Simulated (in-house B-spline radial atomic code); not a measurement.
# U⁵⁺: binding energies from hole states

Aim: the cost of two holes at once in U⁵⁺, against the sum of the two single holes.

The numbers are computed with in-house B-spline radial atomic code version 1 (Dirac-Hartree-Fock, average of configuration, Fermi nucleus, basis-set limit), except any that are marked as measured or tabulated.

## Step 1: The system

| Item | Value |
| --- | --- |
| element | uranium (Z = 92) |
| charge | +5 |
| electrons | 87 |
| configuration | [Rn] 5f1 |
| Hamiltonian | Dirac-Coulomb |
| nucleus | Fermi, rms radius 5.857 fm |

Outer shells as boxes (Hund's rule):

[Rn] 5f1
```
[Rn] core
5f [↑ ][  ][  ][  ][  ][  ][  ]
```

The boxes draw the filling by Hund's rule, which heavy ions in jj coupling don't follow; these runs average over all states of the configuration.

Settings of the run:

```ini
Z = 92
electrons = 87.0
configuration = [Rn] 5f1
hamiltonian = dirac
method = hf
spin_polarised = False
nucleus = fermi
rms_radius = 5.8571
mass_number = 238
atomic_mass = 238.050786936
speed_of_light = 137.035999084
```

This reference run was done before. Its total energy is -28048.250180 hartree, and its levels are (the highest eight at most):

| orbital | occupation | energy (eV) | <r> (bohr) |
| --- | --- | --- | --- |
| 5p3/2 | 4 | -276.00 | 0.7711 |
| 5d3/2 | 4 | -173.13 | 0.8617 |
| 5d5/2 | 6 | -164.58 | 0.8882 |
| 6s1/2 | 2 | -109.32 | 1.441 |
| 6p1/2 | 2 | -86.096 | 1.562 |
| 6p3/2 | 4 | -74.665 | 1.732 |
| 5f5/2 | 0.428571 | -62.501 | 1.240 |
| 5f7/2 | 0.571429 | -61.584 | 1.260 |

Single holes known from earlier runs (ΔSCF): 1s 116393.5 eV, 2p3/2 17291.3 eV, 3s 5646.13 eV, 3p1/2 5277.01 eV, 3d5/2 3626.47 eV, 4p1/2 1354.11 eV, 5p1/2 327.27 eV, 5p3/2 272.25 eV, 6p1/2 85.415 eV.

## Step 2: The 2p3/2 and 5p3/2 holes

In configurations, a minus sign after the shell means j = l − 1/2 and a plus sign j = l + 1/2; the count of electrons follows.

Settings: those of step 1 with these lines changed.

```diff
@@ -1,4 +1,4 @@
 Z = 92
-electrons = 87.0
-configuration = [Rn] 5f1
+electrons = 85.0
+configuration = 1s2 2s2 2p-2 2p+3 3s2 3p6 3d10 4s2 4p6 4d10 4f14 5s2 5p-2 5p+3 5d10 5f1 6s2 6p6
 hamiltonian = dirac
```

The program writes no log. Results of the run, from its result record (rounded, main fields):

```text
{
  "status": "converged",
  "iterations": 13,
  "energy [hartree]": {"total": -27401.7562214, "kinetic": 33623.5909998, "nuclear": -70480.9899819, "coulomb": 9894.21501979, "exact_exchange": -438.572259124},
  "breit [hartree]": {"gaunt": 39.4772, "retardation": -4.028104, "frequency_dependence": -0.7974444},
  "qed [hartree]": {"self_energy": 33.68947, "uehling": -8.456005, "wichmann_kroll": 0.4502734},
  "total_with_corrections [hartree]": -27341.3833131,
  "orbitals [hartree, bohr; first row names the columns]": [
    ["name", "occ", "eps", "<r>"],
    ["1s1/2", 2.0, -4298.6079, 0.013653],
    ["2s1/2", 2.0, -819.4314, 0.056356],
    ["2p1/2", 2.0, -792.03945, 0.045638],
    ["2p3/2", 3.0, -649.33141, 0.056617],
    ["3s1/2", 2.0, -214.56739, 0.14605],
    ["3p1/2", 2.0, -201.56172, 0.13708],
    ["3p3/2", 4.0, -167.9699, 0.15508],
    ["3d3/2", 4.0, -147.45937, 0.13353],
    ["3d5/2", 6.0, -140.4346, 0.13903],
    ["4s1/2", 2.0, -59.645305, 0.31669],
    ["4p1/2", 2.0, -53.610829, 0.31453],
    ["4p3/2", 4.0, -44.664765, 0.34962],
    ["4d3/2", 4.0, -34.947255, 0.34445],
    ["4d5/2", 6.0, -33.225102, 0.35516],
    ["4f5/2", 6.0, -20.129295, 0.34289],
    ["4f7/2", 8.0, -19.679988, 0.34808],
    ["5s1/2", 2.0, -16.677527, 0.65678],
    ["5p1/2", 2.0, -14.244533, 0.68049],
    ["5p3/2", 3.0, -12.849369, 0.75515],
    ["5d3/2", 4.0, -8.1910516, 0.8261],
    ["5d5/2", 6.0, -7.7878057, 0.85219],
    ["5f5/2", 0.42857, -3.8130709, 1.0918],
    ["5f7/2", 0.57143, -3.7524132, 1.1092],
    ["6s1/2", 2.0, -5.3487645, 1.3606],
    ["6p1/2", 2.0, -4.4247855, 1.4543],
    ["6p3/2", 4.0, -3.9108707, 1.5945]
  ],
  "sum_r [bohr^k]": {"-1": 766.247, "1": 40.43476, "2": 38.28971},
  "energy_minus_base [hartree]": 646.493959,
  "energy_minus_base_with_corrections [hartree]": 644.348031
}
```

Wall time 1.6 s (1 thread, shared host).

energy_minus_base is the energy less that of the reference run.

## Step 3: The 3p1/2 and 5p1/2 holes

Settings of the run:

```ini
Z = 92
electrons = 85.0
configuration = 1s2 2s2 2p6 3s2 3p-1 3p+4 3d10 4s2 4p6 4d10 4f14 5s2 5p-1 5p+4 5d10 5f1 6s2 6p6
hamiltonian = dirac
method = hf
spin_polarised = False
nucleus = fermi
rms_radius = 5.8571
mass_number = 238
atomic_mass = 238.050786936
speed_of_light = 137.035999084
```

Result record:

```text
{
  "status": "converged",
  "iterations": 13,
  "energy [hartree]": {"total": -27841.2110178, "kinetic": 33965.1451054, "nuclear": -71343.4535683, "coulomb": 9986.32360906, "exact_exchange": -449.226164009},
  "breit [hartree]": {"gaunt": 41.20381, "retardation": -4.350842, "frequency_dependence": -1.021896},
  "qed [hartree]": {"self_energy": 33.82441, "uehling": -8.423402, "wichmann_kroll": 0.4484802},
  "total_with_corrections [hartree]": -27779.49339,
  "orbitals [hartree, bohr; first row names the columns]": [
    ["name", "occ", "eps", "<r>"],
    ["1s1/2", 2.0, -4289.2371, 0.013656],
    ["2s1/2", 2.0, -814.61769, 0.056484],
    ["2p1/2", 2.0, -784.75283, 0.045843],
    ["2p3/2", 4.0, -644.10681, 0.055965],
    ["3s1/2", 2.0, -213.02568, 0.14665],
    ["3p1/2", 1.0, -199.12266, 0.13962],
    ["3p3/2", 4.0, -166.97389, 0.15592],
    ["3d3/2", 4.0, -145.65479, 0.13451],
    ["3d5/2", 6.0, -139.42069, 0.13986],
    ["4s1/2", 2.0, -59.520185, 0.31748],
    ["4p1/2", 2.0, -53.287858, 0.31607],
    ["4p3/2", 4.0, -44.603959, 0.34998],
    ["4d3/2", 4.0, -34.802035, 0.34578],
    ["4d5/2", 6.0, -33.182795, 0.35626],
    ["4f5/2", 6.0, -20.240198, 0.34317],
    ["4f7/2", 8.0, -19.852686, 0.34797],
    ["5s1/2", 2.0, -16.670288, 0.65814],
    ["5p1/2", 1.0, -15.501139, 0.68513],
    ["5p3/2", 4.0, -12.070584, 0.75138],
    ["5d3/2", 4.0, -8.1071884, 0.83038],
    ["5d5/2", 6.0, -7.8554842, 0.85079],
    ["5f5/2", 0.42857, -3.8231529, 1.0901],
    ["5f7/2", 0.57143, -3.8002494, 1.099],
    ["6s1/2", 2.0, -5.3497603, 1.3604],
    ["6p1/2", 2.0, -4.401673, 1.4559],
    ["6p3/2", 4.0, -3.915014, 1.5985]
  ],
  "sum_r [bohr^k]": {"-1": 775.6211, "1": 40.47514, "2": 38.43119},
  "energy_minus_base [hartree]": 207.039163,
  "energy_minus_base_with_corrections [hartree]": 206.237954
}
```

It took 1.6 s on 1 thread, shared host.

Radial density 4πr²n(r) and radial functions P(r) = rR(r):

| r (bohr) | 4πr²n | 3p3/2 | 5p3/2 | 5f7/2 |
| --- | --- | --- | --- | --- |
| 0.00152 | 38.77 | 0.0253 | 0.0066 | 0.0000 |
| 0.00234 | 63.34 | 0.0549 | 0.0142 | 0.0000 |
| 0.00361 | 95.41 | 0.1172 | 0.0303 | 0.0000 |
| 0.00556 | 126.8 | 0.2411 | 0.0622 | 0.0000 |
| 0.00856 | 141.6 | 0.4711 | 0.1213 | 0.0001 |
| 0.0132 | 131.0 | 0.8510 | 0.2179 | 0.0004 |
| 0.0203 | 123.9 | 1.3416 | 0.3388 | 0.0017 |
| 0.0313 | 158.4 | 1.6758 | 0.4072 | 0.0076 |
| 0.0482 | 174.2 | 1.2321 | 0.2525 | 0.0296 |
| 0.0743 | 143.0 | -0.4640 | -0.2179 | 0.0984 |
| 0.114 | 166.3 | -2.4137 | -0.5627 | 0.2559 |
| 0.176 | 115.3 | -2.5197 | 0.0065 | 0.4787 |
| 0.272 | 125.2 | -0.9961 | 0.8046 | 0.5096 |
| 0.418 | 74.77 | -0.1304 | -0.0542 | 0.0324 |
| 0.645 | 38.53 | -0.0037 | -1.3521 | -0.7484 |
| 0.993 | 19.71 | 0.0001 | -0.9300 | -1.0503 |
| 1.53 | 9.071 | 0.0000 | -0.1765 | -0.6557 |
| 2.36 | 1.303 | 0.0000 | -0.0082 | -0.1815 |
| 3.63 | 0.01377 | 0.0000 | -0.0001 | -0.0160 |
| 5.59 | 2.924e-06 | 0.0000 | 0.0000 | -0.0002 |

On the record's full grid the radial density has clear maxima near r = 0.0086, 0.039, 0.11, 0.27 bohr.

## Step 4: The 3s and 4p1/2 holes

Settings of the run:

```ini
Z = 92
electrons = 85.0
configuration = 1s2 2s2 2p6 3s1 3p6 3d10 4s2 4p-1 4p+4 4d10 4f14 5s2 5p6 5d10 5f1 6s2 6p6
hamiltonian = dirac
method = hf
spin_polarised = False
nucleus = fermi
rms_radius = 5.8571
mass_number = 238
atomic_mass = 238.050786936
speed_of_light = 137.035999084
```

Result record:

```text
{
  "status": "converged",
  "iterations": 10,
  "energy [hartree]": {"total": -27788.9652521, "kinetic": 33885.5542934, "nuclear": -71173.636153, "coulomb": 9944.15278534, "exact_exchange": -445.036177866},
  "breit [hartree]": {"gaunt": 41.38279, "retardation": -4.368187, "frequency_dependence": -1.019703},
  "qed [hartree]": {"self_energy": 33.38694, "uehling": -8.314758, "wichmann_kroll": 0.4432393},
  "total_with_corrections [hartree]": -27727.4185831,
  "orbitals [hartree, bohr; first row names the columns]": [
    ["name", "occ", "eps", "<r>"],
    ["1s1/2", 2.0, -4289.7142, 0.013657],
    ["2s1/2", 2.0, -815.08715, 0.056531],
    ["2p1/2", 2.0, -785.75137, 0.045804],
    ["2p3/2", 4.0, -644.77355, 0.05597],
    ["3s1/2", 1.0, -214.46439, 0.14702],
    ["3p1/2", 2.0, -200.36021, 0.13794],
    ["3p3/2", 4.0, -167.42263, 0.15596],
    ["3d3/2", 4.0, -146.7757, 0.1345],
    ["3d5/2", 6.0, -140.1243, 0.13986],
    ["4s1/2", 2.0, -59.836156, 0.31673],
    ["4p1/2", 1.0, -54.131236, 0.31612],
    ["4p3/2", 4.0, -45.079095, 0.34897],
    ["4d3/2", 4.0, -35.173878, 0.34465],
    ["4d5/2", 6.0, -33.716151, 0.35453],
    ["4f5/2", 6.0, -20.818636, 0.34002],
    ["4f7/2", 8.0, -20.443673, 0.34487],
    ["5s1/2", 2.0, -16.925602, 0.65441],
    ["5p1/2", 2.0, -14.378505, 0.67699],
    ["5p3/2", 4.0, -12.206572, 0.74612],
    ["5d3/2", 4.0, -8.2800819, 0.82028],
    ["5d5/2", 6.0, -7.9377394, 0.84352],
    ["5f5/2", 0.42857, -3.884881, 1.0718],
    ["5f7/2", 0.57143, -3.8365003, 1.0859],
    ["6s1/2", 2.0, -5.3681374, 1.3557],
    ["6p1/2", 2.0, -4.4304176, 1.4514],
    ["6p3/2", 4.0, -3.9289605, 1.5929]
  ],
  "sum_r [bohr^k]": {"-1": 773.773, "1": 40.58501, "2": 38.36771},
  "energy_minus_base [hartree]": 259.284928,
  "energy_minus_base_with_corrections [hartree]": 258.312761
}
```

It took 1.4 s on 1 thread, shared host.

## Step 5: The 3s and 6p1/2 holes

Settings of the run:

```ini
Z = 92
electrons = 85.0
configuration = 1s2 2s2 2p6 3s1 3p6 3d10 4s2 4p6 4d10 4f14 5s2 5p6 5d10 5f1 6s2 6p-1 6p+4
hamiltonian = dirac
method = hf
spin_polarised = False
nucleus = fermi
rms_radius = 5.8571
mass_number = 238
atomic_mass = 238.050786936
speed_of_light = 137.035999084
```

Result record:

```text
{
  "status": "converged",
  "iterations": 10,
  "energy [hartree]": {"total": -27836.9961173, "kinetic": 33958.9598354, "nuclear": -71375.5006198, "coulomb": 10029.8236051, "exact_exchange": -450.278937969},
  "breit [hartree]": {"gaunt": 41.55828, "retardation": -4.385922, "frequency_dependence": -1.01474},
  "qed [hartree]": {"self_energy": 33.39848, "uehling": -8.318635, "wichmann_kroll": 0.4435055},
  "total_with_corrections [hartree]": -27775.2788625,
  "orbitals [hartree, bohr; first row names the columns]": [
    ["name", "occ", "eps", "<r>"],
    ["1s1/2", 2.0, -4287.6727, 0.013658],
    ["2s1/2", 2.0, -813.41049, 0.056539],
    ["2p1/2", 2.0, -784.09105, 0.045806],
    ["2p3/2", 4.0, -643.08488, 0.05598],
    ["3s1/2", 1.0, -213.04266, 0.14709],
    ["3p1/2", 2.0, -199.01901, 0.13786],
    ["3p3/2", 4.0, -165.99976, 0.15606],
    ["3d3/2", 4.0, -145.3425, 0.13459],
    ["3d5/2", 6.0, -138.67059, 0.13995],
    ["4s1/2", 2.0, -58.958322, 0.31754],
    ["4p1/2", 2.0, -52.931032, 0.31589],
    ["4p3/2", 4.0, -44.102288, 0.35036],
    ["4d3/2", 4.0, -34.346272, 0.34625],
    ["4d5/2", 6.0, -32.698555, 0.35674],
    ["4f5/2", 6.0, -19.812834, 0.3436],
    ["4f7/2", 8.0, -19.37552, 0.34877],
    ["5s1/2", 2.0, -16.407332, 0.66146],
    ["5p1/2", 2.0, -13.906153, 0.68701],
    ["5p3/2", 4.0, -11.783996, 0.75645],
    ["5d3/2", 4.0, -7.9207301, 0.83495],
    ["5d5/2", 6.0, -7.5922313, 0.86112],
    ["5f5/2", 0.42857, -3.6468616, 1.1183],
    ["5f7/2", 0.57143, -3.6147159, 1.1363],
    ["6s1/2", 2.0, -5.1824266, 1.3792],
    ["6p1/2", 1.0, -4.3449926, 1.4757],
    ["6p3/2", 4.0, -3.8267852, 1.6246]
  ],
  "sum_r [bohr^k]": {"-1": 775.9673, "1": 40.01677, "2": 37.44005},
  "energy_minus_base [hartree]": 211.254063,
  "energy_minus_base_with_corrections [hartree]": 210.452481
}
```

Wall time 1.4 s (1 thread, shared host).

## Step 6: The 1s and 3d5/2 holes

Settings of the run:

```ini
Z = 92
electrons = 85.0
configuration = 1s1 2s2 2p6 3s2 3p6 3d-4 3d+5 4s2 4p6 4d10 4f14 5s2 5p6 5d10 5f1 6s2 6p6
hamiltonian = dirac
method = hf
spin_polarised = False
nucleus = fermi
rms_radius = 5.8571
mass_number = 238
atomic_mass = 238.050786936
speed_of_light = 137.035999084
```

Result record:

```text
{
  "status": "converged",
  "iterations": 10,
  "energy [hartree]": {"total": -23632.5118045, "kinetic": 28390.7026284, "nuclear": -61258.9029823, "coulomb": 9616.69948961, "exact_exchange": -381.010940127},
  "breit [hartree]": {"gaunt": 22.22873, "retardation": -2.953095, "frequency_dependence": -0.5513156},
  "qed [hartree]": {"self_energy": 21.35427, "uehling": -5.140296, "wichmann_kroll": 0.2736699},
  "total_with_corrections [hartree]": -23597.2662138,
  "orbitals [hartree, bohr; first row names the columns]": [
    ["name", "occ", "eps", "<r>"],
    ["1s1/2", 1.0, -4349.2485, 0.013634],
    ["2s1/2", 2.0, -830.1583, 0.056004],
    ["2p1/2", 2.0, -805.6725, 0.045188],
    ["2p3/2", 4.0, -659.04004, 0.055373],
    ["3s1/2", 2.0, -218.22367, 0.14511],
    ["3p1/2", 2.0, -205.96779, 0.13585],
    ["3p3/2", 4.0, -171.30093, 0.15402],
    ["3d3/2", 4.0, -150.55627, 0.13259],
    ["3d5/2", 5.0, -143.46303, 0.13877],
    ["4s1/2", 2.0, -60.968309, 0.31363],
    ["4p1/2", 2.0, -55.075904, 0.31067],
    ["4p3/2", 4.0, -45.808003, 0.34507],
    ["4d3/2", 4.0, -35.925577, 0.34006],
    ["4d5/2", 6.0, -34.132122, 0.35013],
    ["4f5/2", 6.0, -20.995284, 0.33629],
    ["4f7/2", 8.0, -20.464748, 0.34206],
    ["5s1/2", 2.0, -17.081155, 0.64945],
    ["5p1/2", 2.0, -14.586782, 0.67068],
    ["5p3/2", 4.0, -12.309939, 0.74047],
    ["5d3/2", 4.0, -8.3429538, 0.81392],
    ["5d5/2", 6.0, -7.9690239, 0.83868],
    ["5f5/2", 0.42857, -3.8607223, 1.0724],
    ["5f7/2", 0.57143, -3.8026498, 1.0893],
    ["6s1/2", 2.0, -5.3985452, 1.3481],
    ["6p1/2", 2.0, -4.4700692, 1.4394],
    ["6p3/2", 4.0, -3.9486444, 1.5843]
  ],
  "sum_r [bohr^k]": {"-1": 665.9486, "1": 40.5681, "2": 37.97135},
  "energy_minus_base [hartree]": 4415.73838,
  "energy_minus_base_with_corrections [hartree]": 4388.46513
}
```

Run time: 1.4 s. Hardware: 1 thread, shared host.

## Step 7: Results

| two holes | ΔSCF (eV) | less the two single holes (eV) |
| --- | --- | --- |
| 2p3/2 and 5p3/2 | 17592.0 | 28.47 |
| 3p1/2 and 5p1/2 | 5633.82 | 29.54 |
| 3s and 4p1/2 | 7055.50 | 55.26 |
| 3s and 6p1/2 | 5748.52 | 16.97 |
| 1s and 3d5/2 | 120158.4 | 138.34 |

Two holes cost more than the sum of each, because the second electron leaves a more charged ion. The excess runs from 17.0 eV (3s and 6p1/2) to 138.3 eV (1s and 3d5/2); it tends to be largest where both holes are compact. Two partly filled shells share a symmetry and can mix in the average, which may lower the energy, in these hole states: 2p3/2 and 5p3/2; 3p1/2 and 5p1/2. Values are for the free ion, measured from the vacuum level.
